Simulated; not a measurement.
# 2 layers of WS2 (Tungstenite): band edges up the ladder, part 4 of 4

Take 2 layers of WS2 (Tungstenite) out of the relaxed bulk and relax. Aim: the gap, band edges and levels at named points of 2 layers of WS2 (Tungstenite).

unnamed code; DFT PBE+D3(BJ), scalar-relativistic, plane waves, PAW. Earlier steps stand in the parts before. Steps at another level of theory say so in their titles or inputs.

## (7) Levels with HSE06

File input.yaml:

```yaml
crystal:
  lattice:
    - [3.1582726544, 0.0, 0.0]
    - [-1.5791363272, 2.7351443508, 0.0]
    - [0.0, 0.0, 44.3688380902]
  atoms:
    - { symbol: S, position: [0.3333333333, 0.6666666667, 0.3961848835] }
    - { symbol: W, position: [0.6666666667, 0.3333333333, 0.4317161051] }
    - { symbol: S, position: [0.3333333333, 0.6666666667, 0.4671583354] }
    - { symbol: S, position: [0.0, 0.0, 0.5328385392] }
    - { symbol: W, position: [0.3333333333, 0.6666666667, 0.5683047819] }
    - { symbol: S, position: [0.0, 0.0, 0.6038240846] }
  periodic: [true, true, false]
basis:
  ecutwfc: 420
kpoints:
  mp_grid: { grid: [9, 9, 1] }
  band_path:
    path:
      - [0.0, 0.0, 0.0]
      - [0.5, 0.0, 0.0]
      - [0.3333333333, 0.3333333333, 0.0]
      - [0.171875, 0.174479, 0.0]
    npoints: 1
hamiltonian:
  xc: hse06
scf:
  occupations: { method: fixed }
  n_extra_bands: 6
output:
  eigenvalues: true
  write_density: true
  write_potential: true
  elf: true
  volumetric_format: npy
```

Command:

```
> dft run input.yaml --threads 2 --pin off --max-ram 5120MiB --backend cpu --events-out ev --progress --plain --runs-dir out
```

Output:

```text
Warning: RAYON_NUM_THREADS=2 ignored (pool sized by the plan → 2); use --threads N
scf.n_extra_bands = 6 over 26 filled bands (N_el = 52.0): the run solves 32 bands
Engine: dft, x86_64-unknown-linux-gnu
Pseudopotentials: kind: paw
Pseudopotential: S, paw, valence charge 6, recommended cutoff 420 eV (normal), S.paw
Pseudopotential: W, paw, valence charge 14, recommended cutoff 420 eV (normal), W.paw
Functional definition: HSE06
  parameter a = 0.25
  parameter omega = 0.11/bohr
  exchange = pbe_x - a*pbe_x_sr(omega) + a*exact_x_sr(omega)
  correlation = pbe_c
davidson cushion auto → on  (no smearing: the cushion is to keep the highest requested band from converging to the state above it; pin scf.eigensolver.cushion to override)
Crystal: 6 atoms, lattice volume = 383.273 Å³
Basis set: ecut = 420 eV, 7397 PW (Γ)
Bands: 32, of which v1, the nominal top of the filled ones, is band 26 counted from 1 (25 counted from 0)
Symmetry: 6 space group operations
Space group: P3m1 (ITA 156), of the structure as read, at distance tolerance 7.3e-5 Å
k-points: 12 of 81 (time reversal used)
Non-local potential: S, projectors of the file, l = 0: 2, l = 1: 2, l = 2: 2
Non-local potential: W, projectors of the file, l = 0: 3, l = 1: 2, l = 2: 2, l = 3: 1
PAW form: soft (Blöchl's): semilocal exchange-correlation on the pseudo side does not see the compensation charge
PAW frozen core: S, regenerated for the run's functional, and the local potential with it (the file was generated under x = pbe(κ = 0.804, μ = 0.2195149727645171), c = pbe(β = 0.06672455060314922))
PAW frozen core: W, regenerated for the run's functional, and the local potential with it (the file was generated under x = pbe(κ = 0.804, μ = 0.2195149727645171), c = pbe(β = 0.06672455060314922))
PAW one-centre angular grid: S, 110 points (default); XC on 64 Gauss nodes
PAW one-centre angular grid: W, 590 points (default); XC on 64 Gauss nodes
Initial density: superposition of atomic densities (neutral atoms: chi_scale 0, normalization atom), corrected by the library's trained network
Initial wavefunctions: pseudopotential atomic-orbital guess
Functional: x = pbe(κ = 0.804, μ = 0.2195149727645171), c = pbe(β = 0.06672455060314922), warm-up for x = pbe(κ = 0.804, μ = 0.2195149727645171) + 0.25 (exact − pbe) at short range (hse, ω = 0.20786987370883472 Å⁻¹), c = pbe(β = 0.06672455060314922); HSE06 as pw.x's `hse` composes it (authors' and Libxc's form: `xc: wpbeh`)
SCF iter   1: F=—  HF=-24382.760471 eV  |F-HF|=—  |Δ(HF+E_count)|=         —  Δρ=3.11e-3  dr2=3.63e-2  ethr=1.77e-3  ⟨swp⟩=8.1  Hψ=2037  notcnv=0
preconditioner: auto → none  [insulator: Δε(μ)=1.443 eV  Ē_g=8.455 eV  n_scr=26 (ndim 8)  ℏωp=11.4 eV  f_vac=0.709]
SCF iter   2: F=—  HF=-24382.801179 eV  |F-HF|=—  |Δ(HF+E_count)|=   4.07e-2  Δρ=3.00e-3  dr2=3.32e-1  ethr=6.98e-5  ⟨swp⟩=5.3  Hψ=1356  notcnv=0  defer=1
SCF iter   3: F=—  HF=-24382.775925 eV  |F-HF|=—  |Δ(HF+E_count)|=   2.53e-2  Δρ=1.60e-3  dr2=6.14e-2  ethr=6.98e-5  ⟨swp⟩=4.8  Hψ=1120  notcnv=0
SCF iter   4: F=—  HF=-24382.774218 eV  |F-HF|=—  |Δ(HF+E_count)|=   1.71e-3  Δρ=1.06e-3  dr2=1.01e-2  ethr=6.98e-5  ⟨swp⟩=3.2  Hψ=937  notcnv=0
iter 5 solved again at ethr=1.39e-6 eV; its pass at ethr=1.94e-5 eV (dr2=7.21e-4 eV) is discarded
SCF iter   5: F=—  HF=-24382.773765 eV  |F-HF|=—  |Δ(HF+E_count)|=   4.53e-4  Δρ=4.04e-4  dr2=6.47e-4  ethr=1.39e-6  ⟨swp⟩=4.0  Hψ=1910  notcnv=0
eigensolver tolerance schedule: the retry pair's looser diagonalisation over-reported the residual by 0.11 of it (diagonalisation noise at 0.12 of the residual, at the tolerance the schedule requests for it); recorded, not acted on — ethr = c·dr2/N_el stays at c = 1.0e-1
SCF iter   6: F=—  HF=-24382.774345 eV  |F-HF|=—  |Δ(HF+E_count)|=   5.80e-4  Δρ=3.03e-4  dr2=3.48e-3  ethr=1.24e-6  ⟨swp⟩=4.3  Hψ=1067  notcnv=0  recentre
SCF iter   7: F=-24382.774121 eV  HF=-24382.774104 eV  |F-HF|=1.74e-5  |Δ(HF+E_count)|=   2.41e-4  Δρ=1.38e-4  dr2=5.55e-5  ethr=1.24e-6  ⟨swp⟩=3.8  Hψ=1002  notcnv=0
SCF 1 stopped early in 7 iterations: F = -24382.774121 eV  dr2 = 5.55e-5
Initial density: handed on by an earlier stage of this run
Initial wavefunctions: those handed on with the density
Functional: x = pbe(κ = 0.804, μ = 0.2195149727645171) + 0.25 (exact − pbe) at short range (hse, ω = 0.20786987370883472 Å⁻¹), c = pbe(β = 0.06672455060314922); HSE06 as pw.x's `hse` composes it (authors' and Libxc's form: `xc: wpbeh`)
Exchange kernel: α = 0.2500, screened, ω = 0.2079 Å⁻¹, Wigner–Seitz truncation, v(0) = 1046.9239 eV·Å³, q-mesh 9×9×1, nearest image of the exchange supercell L = 28.42 Å, pair-density grid 15×15×200, without the augmentation charges, whose exchange is taken in its separable form by FFT convolution over the k-point mesh (sized by the pseudopotential files, 20×20×300 at the most), smooth part of the exact exchange by density-matrix convolution
Frozen-core exchange: fock
SCF iter   1: F=—  HF=-24386.877843 eV  |F-HF|=—  |Δ(HF+E_count)|=         —  Δρ=3.57e-3  dr2=8.40e-2  ethr=1.07e-6  ⟨swp⟩=7.9  Hψ=2250  notcnv=0
preconditioner: auto → none  [insulator: Δε(μ)=1.958 eV  Ē_g=9.878 eV  n_scr=26 (ndim 8)  ℏωp=11.4 eV  f_vac=0.710]
SCF iter   2: F=—  HF=-24386.875841 eV  |F-HF|=—  |Δ(HF+E_count)|=   2.00e-3  Δρ=2.76e-3  dr2=1.31e-1  ethr=1.07e-6  ⟨swp⟩=6.8  Hψ=1930  notcnv=0
SCF iter   3: F=—  HF=-24386.855065 eV  |F-HF|=—  |Δ(HF+E_count)|=   2.08e-2  Δρ=1.00e-3  dr2=5.80e-3  ethr=1.07e-6  ⟨swp⟩=5.2  Hψ=1586  notcnv=0
SCF iter   4: F=—  HF=-24386.867468 eV  |F-HF|=—  |Δ(HF+E_count)|=   1.24e-2  Δρ=6.81e-4  dr2=3.17e-3  ethr=1.07e-6  ⟨swp⟩=4.3  Hψ=1398  notcnv=0
SCF iter   5: F=—  HF=-24386.867609 eV  |F-HF|=—  |Δ(HF+E_count)|=   1.41e-4  Δρ=4.01e-4  dr2=6.75e-3  ethr=1.07e-6  ⟨swp⟩=5.0  Hψ=1317  notcnv=0
SCF iter   6: F=—  HF=-24386.866861 eV  |F-HF|=—  |Δ(HF+E_count)|=   7.49e-4  Δρ=2.43e-4  dr2=1.55e-4  ethr=1.07e-6  ⟨swp⟩=4.5  Hψ=1079  notcnv=0
SCF iter   7: F=—  HF=-24386.867309 eV  |F-HF|=—  |Δ(HF+E_count)|=   4.48e-4  Δρ=1.50e-4  dr2=3.19e-4  ethr=2.19e-7  ⟨swp⟩=4.2  Hψ=1170  notcnv=0
SCF iter   8: F=—  HF=-24386.867275 eV  |F-HF|=—  |Δ(HF+E_count)|=   3.39e-5  Δρ=6.42e-5  dr2=8.75e-5  ethr=2.19e-7  ⟨swp⟩=3.8  Hψ=1049  notcnv=0
SCF iter   9: F=-24386.867252 eV  HF=-24386.867262 eV  |F-HF|=9.58e-6  |Δ(HF+E_count)|=   1.32e-5  Δρ=2.40e-5  dr2=1.23e-5  ethr=1.64e-7  ⟨swp⟩=3.0  Hψ=891  notcnv=0
SCF 2 stopped early in 9 iterations: F = -24386.867252 eV  dr2 = 1.23e-5
hybrid outer 1: dexx = +1.601e-2 eV, tail = 4.07e-5 eV
Exchange kernel: α = 0.2500, screened, ω = 0.2079 Å⁻¹, Wigner–Seitz truncation, v(0) = 1046.9239 eV·Å³, q-mesh 9×9×1, nearest image of the exchange supercell L = 28.42 Å, pair-density grid 15×15×200, without the augmentation charges, whose exchange is taken in its separable form by FFT convolution over the k-point mesh (sized by the pseudopotential files, 20×20×300 at the most), smooth part of the exact exchange by density-matrix convolution
Frozen-core exchange: fock
SCF iter   1: F=—  HF=-24386.867216 eV  |F-HF|=—  |Δ(HF+E_count)|=         —  Δρ=2.91e-5  dr2=3.16e-6  ethr=3.91e-7  ⟨swp⟩=2.3  Hψ=859  notcnv=0
preconditioner: auto → none  [insulator: Δε(μ)=1.917 eV  Ē_g=9.823 eV  n_scr=26 (ndim 8)  ℏωp=11.4 eV  f_vac=0.710]
SCF iter   2: F=—  HF=-24386.867216 eV  |F-HF|=—  |Δ(HF+E_count)|=   8.16e-7  Δρ=1.84e-5  dr2=1.12e-5  ethr=5.60e-9  ⟨swp⟩=5.0  Hψ=1309  notcnv=0
iter 3 solved again at ethr=1.69e-10 eV; its pass at ethr=5.60e-9 eV (dr2=8.81e-8 eV) is discarded
SCF iter   3: F=—  HF=-24386.867215 eV  |F-HF|=—  |Δ(HF+E_count)|=   1.40e-6  Δρ=3.96e-6  dr2=1.93e-7  ethr=1.69e-10  ⟨swp⟩=4.0  Hψ=1989  notcnv=0
SCF iter   4: F=—  HF=-24386.867216 eV  |F-HF|=—  |Δ(HF+E_count)|=   1.18e-6  Δρ=3.89e-6  dr2=1.89e-7  ethr=1.69e-10  ⟨swp⟩=5.3  Hψ=1319  notcnv=0
SCF iter   5: F=-24386.867216 eV  HF=-24386.867216 eV  |F-HF|=1.51e-9  |Δ(HF+E_count)|=   2.40e-8  Δρ=1.12e-6  dr2=1.14e-8  ethr=1.69e-10  ⟨swp⟩=3.2  Hψ=966  notcnv=0
SCF 3 converged in 5 iterations: F = -24386.867216 eV  dr2 = 1.14e-8
hybrid outer 2: dexx = +1.516e-6 eV, tail = 3.07e-8 eV, Δε = 5.74e-3 eV (about 1.68e-4 eV left of the loop's levels)
NSCF: frozen V_eff on 4 k-points
WARN: The output density's exchange-correlation potential varies sharply where the density is thin. Do not read a vacuum level from v_tot or v_xc, or from such a field of the output density. On a cell that repeats whose density bears no net charge and no dipole along the vacuum's axis use v_es (v_loc + v_h of the components); under efield.dipole_correction with no amplitude use v_es + v_field, which holds any external_charges[].barrier, or the levels of the report's work_function block, which leave it out; under a non-zero efield.amplitude the vacuum is tilted and has no level; on a cell that repeats and bears such a dipole with no correction it is tilted too, and efield.dipole_correction with no amplitude gives each side of its ramp a level where efield: is served; in a cell that repeats whose density bears a net charge (total_charge, or a fill off its count) it is curved and has none; of a slab under crystal.periodic whose density bears no net charge use v_es, which has a level on each side, short of where the two are joined; of another it falls or rises all the way out and has none; of a slab beside external_charges read slab_vacuum_level instead, which it has where they leave it neutral. The grid or the basis barely resolves most such structure, and the values can differ between equally converged runs; as a rule a tighter scf.convergence.dr2_threshold does not remove it. Where the density itself ripples (under the LDA too) a higher basis.ecutwfc lessens it. The files hold the spikes' plane waves up to the density's cutoff. Files: v_tot_of_output_density and the like, and their columns of v_z.tsv (output.write_potential); v_xc_of_output_density and the like, and their columns of v_comp_z.tsv (output.write_potential_components). Measured: with its Gaussian average of σ = 0.25 Å subtracted twice, the exchange-correlation potential is over 0.1 eV at 787 of the grid points where the equally averaged density (valence and model cores) is under 1e-3 e/Å³, and 0.540 eV at the most among them, at an averaged density of 6.3e-5 e/Å³. The input density's (outcome.potential() and, of a run that writes arrays, v_tot and v_xc) is over 0.1 eV, so measured, at 793 points of its own thin density, 0.539 eV at the most. See output.write_potential in the manual, Limitations
hybrid SCF converged: 2 outer / 14 inner (+7 warm-up), last move |dexx| = 1.52e-6 eV, tail = 3.07e-8 eV
Stability not checked: this state was not tested for a lower state beside it, because the functional holds exact exchange (a hybrid, or Hartree-Fock), whose exchange loop this test does not read (fock_operator; see scf.lower_state_search)
Free energy (F): -24386.867216 eV
Frozen-core exchange: fock
Harris-Foulkes:  -24386.867216 eV  (|F-HF|=1.51e-9)
Internal energy: -24386.867216 eV  (E = F + TS)
E sigma→0 (E₀):  -24386.867216 eV
Fermi energy:    -5.635754 eV
--- Per-component energies (eV) ---
  E_band       = -1336.333337
  E_kinetic    = 1328.645187
  E_local      = -211096.090830  (includes V_loc(G=0)·N_el)
  E_nonlocal   = 115.846555
  E_hartree    = 104749.481261
  E_xc         = -737.974397
  E_vxc        = -661.949912  (∫ρ·V_xc dr)
  E_exx        = -126.650311  (= α·E_x^exact, valence–valence)
  E_paw        = -19587.463199  (= ΣΔE_a)
  E_vpaw       = -268.454105  (= ΣTr[D̂ρ^β])
  E_aug_tail   = -0.000122  (compensation charges beyond the density's cutoff)
  E_ewald      = 100973.557709
  E_core_change = -6.219070  (= ΣΔE_core)
  E_smearing   = -0.000000  (= −TS)
  E_closure    = -0.000000  (closes the sum)
  Σ components = -24386.867216   (vs F -24386.867216, Δ=3.64e-12)
--- Band table (eV; the first three rows and the last of 12) ---
  k-point 0: bands = ["-83.9392", "-83.8649", "-46.8440", "-46.7698", "-46.6158", "-46.6158", "-46.5420", "-46.5420", "-22.7191", "-22.5393", "-20.9748", "-20.6757", "-13.7470", "-13.0638", "-9.3863", "-9.3863", "-9.3142", "-9.3142", "-9.2976", "-8.0146", "-7.9375", "-7.9375", "-7.8605", "-7.8605", "-6.4830", "-5.6358", "-2.5031", "-2.5031", "-2.4315", "-2.4315", "-2.3405", "-2.3405"]
  k-point 1: bands = ["-83.9364", "-83.8621", "-46.8343", "-46.7601", "-46.6699", "-46.6283", "-46.5961", "-46.5545", "-22.4910", "-22.3109", "-20.8820", "-20.5981", "-13.4744", "-12.7919", "-9.9557", "-9.8808", "-9.6886", "-9.1637", "-9.0898", "-8.9113", "-8.2880", "-8.2066", "-7.8997", "-7.5083", "-6.5545", "-5.9717", "-2.8616", "-2.6998", "-2.6193", "-2.5597", "-2.4633", "-2.4578"]
  k-point 2: bands = ["-83.9292", "-83.8549", "-46.8097", "-46.8049", "-46.7355", "-46.7311", "-46.6597", "-46.5859", "-21.8670", "-21.6900", "-20.6291", "-20.3890", "-12.8309", "-12.1971", "-11.0654", "-10.9834", "-10.4881", "-10.0419", "-9.0020", "-8.9120", "-8.5995", "-8.5180", "-8.2398", "-7.7514", "-7.0222", "-6.8554", "-3.3915", "-2.9290", "-2.9072", "-2.7582", "-2.3333", "-2.0229"]
  k-point 11: bands = ["-83.9118", "-83.8376", "-46.9410", "-46.9159", "-46.8673", "-46.8422", "-46.7502", "-46.6760", "-19.8816", "-19.8128", "-19.8089", "-19.7332", "-12.7119", "-12.6465", "-12.3094", "-12.2074", "-11.2636", "-11.2616", "-10.6582", "-10.6021", "-9.9170", "-9.8622", "-9.0406", "-8.8897", "-6.1390", "-6.0511", "-3.7178", "-3.6467", "-2.1341", "-2.0808", "-1.2289", "-1.1376"]
  the weakly bound empty levels are not read free of the cell's end (exact_exchange)
```

Run time: 14 min. Hardware: 2 threads of Intel Xeon Platinum 8375C at 2.90GHz (Ice Lake), shared host; peak memory 4 GiB.

Levels at named points, in eV from the top of the last band filled by count:

| point | band 24 | band 25 | band 26 | band 27 | band 28 | band 29 |
| --- | --- | --- | --- | --- | --- | --- |
| Γ | -2.22 | -0.85 | 0.00 | 3.13 | 3.13 | 3.20 |
| M | -1.88 | -1.70 | -1.57 | 3.16 | 3.23 | 3.54 |
| K | -3.25 | -0.50 | -0.42 | 1.92 | 1.99 | 3.50 |
| bottom* | -2.08 | -1.55 | -1.47 | 1.93 | 2.36 | 3.06 |

* Points where the relaxation's level has its edges, typed into the path; another level's edges can lie beside them.

## (8) The ladder

| level | k mesh | gap (eV) | least direct gap (eV) | top at | bottom at | vacuum less top (eV) | vacuum less bottom (eV) | CPU time (s) |
| --- | --- | --- | --- | --- | --- | --- | --- | --- |
| PBE+D3(BJ) on the hybrid's mesh | 9×9×1 | 1.36 | 1.84 | Γ | (0.17, 0.17, 0.00) | 5.20 | 3.84 | 18 |
| HSE06 | 9×9×1 | 1.92 | 2.33 | Γ | K | 5.60 | 3.68 | 1500 |

Gaps are by band count over the mesh and the named points; a gap of 0 means that the bands overlap or touch.

## (9) What came out

This closing draws on all 4 parts.

| quantity | value |
| --- | --- |
| energy to take the layers out | 36.5 meV/Å² |
| gap, HSE06 | 1.92 eV, indirect |

**Reading.** At HSE06 the gap is 1.92 eV, from Γ to K. In a sheet, weak screening makes both the quasiparticle correction and the exciton binding large; none of these levels holds either in full. These runs have no spin-orbit coupling; with W it would split and shift bands.
